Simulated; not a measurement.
**SnIF3: a short trajectory**

Aim: follow SnIF3 for 30 steps with a Nosé-Hoover thermostat (500 K) and see how far bonds stretch and how energy moves between motion and potential.

Computed with an electronic-structure code, Gaussian basis. Level: PBE/def2-SVP with D3(BJ) with three-body dispersion.

**1. The geometry**

The structure was relaxed beforehand with PBE0-D4/def2-TZVP. Sn, I take the def2 core potential; no spin-orbit term is included.

SMILES `[F][Sn]([F])([F])[I]`, 5 atoms, charge 0, spin multiplicity 1.

Atoms are counted from 1 here; the program's logs count them from 0.

Bond lengths: F1–Sn2 1.888 Å, Sn2–F3 1.888 Å, Sn2–F4 1.888 Å, Sn2–I5 2.606 Å. Angles: F1–Sn2–F3 105.6°, F1–Sn2–F4 105.6°, F1–Sn2–I5 113.1°, F3–Sn2–F4 105.6°, F3–Sn2–I5 113.1°, F4–Sn2–I5 113.1°.

**2. Dynamics**

Contents of in.yaml:

```yaml
crystal:
  periodic: [false, false, false]
  atoms:
    - {symbol: F, position_ang: [-0.839576, -0.546953, 1.628229]}
    - {symbol: Sn, position_ang: [0.015804, -0.088915, 0.008563]}
    - {symbol: F, position_ang: [1.802238, -0.670526, 0.196058]}
    - {symbol: F, position_ang: [-0.747943, -1.211174, -1.303686]}
    - {symbol: I, position_ang: [-0.180622, 2.443969, -0.570564]}
basis:
  gaussian: {orbitals: def2-SVP}
hamiltonian: {xc: {name: PBE}, dispersion: d3bjatm}
md: {timestep: 2 fs, n_steps: 30, ensemble: nvt_nose_hoover, temperature: 500, initial_velocities: maxwell_boltzmann, seed: 572}
```

On the command line:

```
$ dft run in.yaml --threads 4 --pin off --events-out ev --progress --plain --max-ram 10444MiB
```

Standard output, shortened:

```text
Functional definition: PBE
  name "PBE"
  cite "Perdew, Burke & Ernzerhof, Phys. Rev. Lett. 77, 3865 (1996) doi:10.1103/PhysRevLett.77.3865"
  parent pbe
[...]
1051 factors; their error is unknown
[...]
mean field -22071.33153020 eV, -811.1064732489 hartree, gradient 2.8e-5 eV, S^2 0.000000; 0 other end points of the search recorded, 0 dependent functions left out
[...]
reference -22071.33156804 eV, -811.1064746396 hartree; 37, 37 occupied and 57, 57 virtual orbitals, 1051 factors
md step     0: t =     0.00 fs  T =   500.0 K  F+E_penalty+E_count = -22071.43901787 eV  E_kin = 0.193890 eV  conserved = -22071.24512787 eV  (25 SCF iters)
[...]
md step     7: t =    14.00 fs  T =   733.3 K  F+E_penalty+E_count = -22071.53160409 eV  E_kin = 0.284367 eV  conserved = -22071.24646276 eV  (25 SCF iters)
[...]
md step    14: t =    28.00 fs  T =   227.6 K  F+E_penalty+E_count = -22071.33666863 eV  E_kin = 0.088254 eV  conserved = -22071.24505392 eV  (27 SCF iters)
[...]
md step    21: t =    42.00 fs  T =   298.6 K  F+E_penalty+E_count = -22071.36500592 eV  E_kin = 0.115806 eV  conserved = -22071.24607011 eV  (26 SCF iters)
[...]
md step    28: t =    56.00 fs  T =    69.3 K  F+E_penalty+E_count = -22071.27320628 eV  E_kin = 0.026858 eV  conserved = -22071.24482786 eV  (26 SCF iters)
[...]
md step    29: t =    58.00 fs  T =    79.5 K  F+E_penalty+E_count = -22071.27695618 eV  E_kin = 0.030836 eV  conserved = -22071.24476198 eV  (27 SCF iters)
[...]
md step    30: t =    60.00 fs  T =   127.3 K  F+E_penalty+E_count = -22071.29536052 eV  E_kin = 0.049345 eV  conserved = -22071.24491438 eV  (27 SCF iters)
Total energy: -22071.29539853 eV, -811.1051454347 hartree
Atom 0 at    -0.789757    -0.516357     1.725679 Å, force    -0.610008    -0.442068     1.045028 eV/Å
Atom 1 at     0.009284    -0.202584     0.040970 Å, force    -0.052535     2.917533    -0.555771 eV/Å
Atom 2 at     1.835756    -0.658196     0.222957 Å, force     1.167149    -0.496676     0.114803 eV/Å
Atom 3 at    -0.735737    -1.117299    -1.433047 Å, force    -0.565344    -0.922720    -0.886384 eV/Å
Atom 4 at    -0.188826     2.529819    -0.600128 Å, force     0.060738    -1.056069     0.282324 eV/Å
Dipole moment:    -0.080552     0.165745    -0.046413 e Å
```

It took 26 s on 4 threads of Arm Neoverse V1, shared host.

**3. Frames and traces**

One row in 2; energies are counted from the first frame:

```csv
time (fs),T (K),potential (meV),conserved (meV),Sn2–I5 (Å)
0.0,500,0.0,0.00,2.606
4.0,541,-16.1,-0.07,2.631
8.0,654,-60.4,-0.76,2.654
12.0,734,-92.6,-1.30,2.677
16.0,700,-79.9,-1.23,2.698
20.0,554,-23.9,-0.74,2.718
24.0,370,47.3,-0.22,2.737
28.0,228,102.3,0.07,2.756
32.0,174,122.9,0.05,2.773
36.0,206,110.1,-0.26,2.788
40.0,274,83.6,-0.73,2.802
44.0,306,71.3,-1.08,2.813
48.0,254,92.1,-0.96,2.820
52.0,142,136.6,-0.32,2.823
56.0,69,165.8,0.30,2.821
60.0,127,143.7,0.21,2.814
```

Positions (Å) and forces (eV/Å) at 60.0 fs:

```xyz
5

F    -0.790   -0.516    1.726   -0.610   -0.442    1.045
Sn    0.009   -0.203    0.041   -0.053    2.918   -0.556
F     1.836   -0.658    0.223    1.167   -0.497    0.115
F    -0.736   -1.117   -1.433   -0.565   -0.923   -0.886
I    -0.189    2.530   -0.600    0.061   -1.056    0.282
```

**4. Results**

| quantity | value |
| --- | --- |
| length | 30 steps of 2.0 fs |
| temperature, first and last frame | 500, 127 K |
| temperature, second half | mean 195 K, from 69 to 306 K |
| swing of the potential | 258 meV |
| largest change of the conserved energy | 1.34 meV |
| range of Sn2–I5 | 2.606 to 2.823 Å |

The temperature starts at 500 K and ranges from 69 to 734 K; in so small a system it swings widely. The conserved energy moves by 1.34 meV, 0.5 % of the potential's swing, so the step is short enough for this stretch. Sn2–I5 swings most, by 0.22 Å; no bond breaks. A run of 60 fs gives no averages.
